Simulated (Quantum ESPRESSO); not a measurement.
Input of a Quantum ESPRESSO 7.5 run:

File pw.in:

```
&CONTROL
  calculation = 'scf'
  prefix = 'pwscf'
  outdir = './tmp'
  pseudo_dir = './pseudo'
  tprnfor = .true.
  tstress = .true.
  disk_io = 'nowf'
/
&SYSTEM
  ibrav = 0
  nat = 2
  ntyp = 2
  ecutwfc = 60
  nbnd = 24
  occupations = 'smearing'
  smearing = 'fd'
  degauss = 0.00367493
/
&ELECTRONS
  conv_thr = 4d-10
  electron_maxstep = 120
  mixing_beta = 0.5
/
ATOMIC_SPECIES
Rh   102.9055 Rh_ONCV_PBE-1.0.oncvpsp.upf
Ru   101.0700 Ru_ONCV_PBE-1.0.oncvpsp.upf
CELL_PARAMETERS angstrom
   2.7094150211    0.0000000000    0.0000000000
  -1.3547075106    2.3464222377    0.0000000000
   0.0000000000    0.0000000000    4.2983681000
ATOMIC_POSITIONS crystal
Rh     0.6455620000    0.3491140000   -0.0047770000
Ru     0.0049110000   -0.0011170000    0.5003260000
K_POINTS automatic
11 11 6 0 0 0
```

Potentials or basis: SSSP 1.3 efficiency PBE.

The run is started by

```sh
$ OMP_NUM_THREADS=1 pw.x -in pw.in > pw.out
```

Q: What does it give for the pressure?

A: 5.3 GPa.

Q: Predict the band gap on the k mesh.

A: None (metal or under the smearing width).

Q: Estimate the largest force.

A: 0.688 eV/Å.

Stress tensor (GPa, compression positive):
```
 4.47  1.08  0.31
 1.08  5.37 -0.12
 0.31 -0.12  6.10
```

Timing: the PBE single point behind this (2 atoms in its input) took 2.9 min (wall time) on one thread of Arm Neoverse V1. The host was shared with other jobs, which can slow a run.
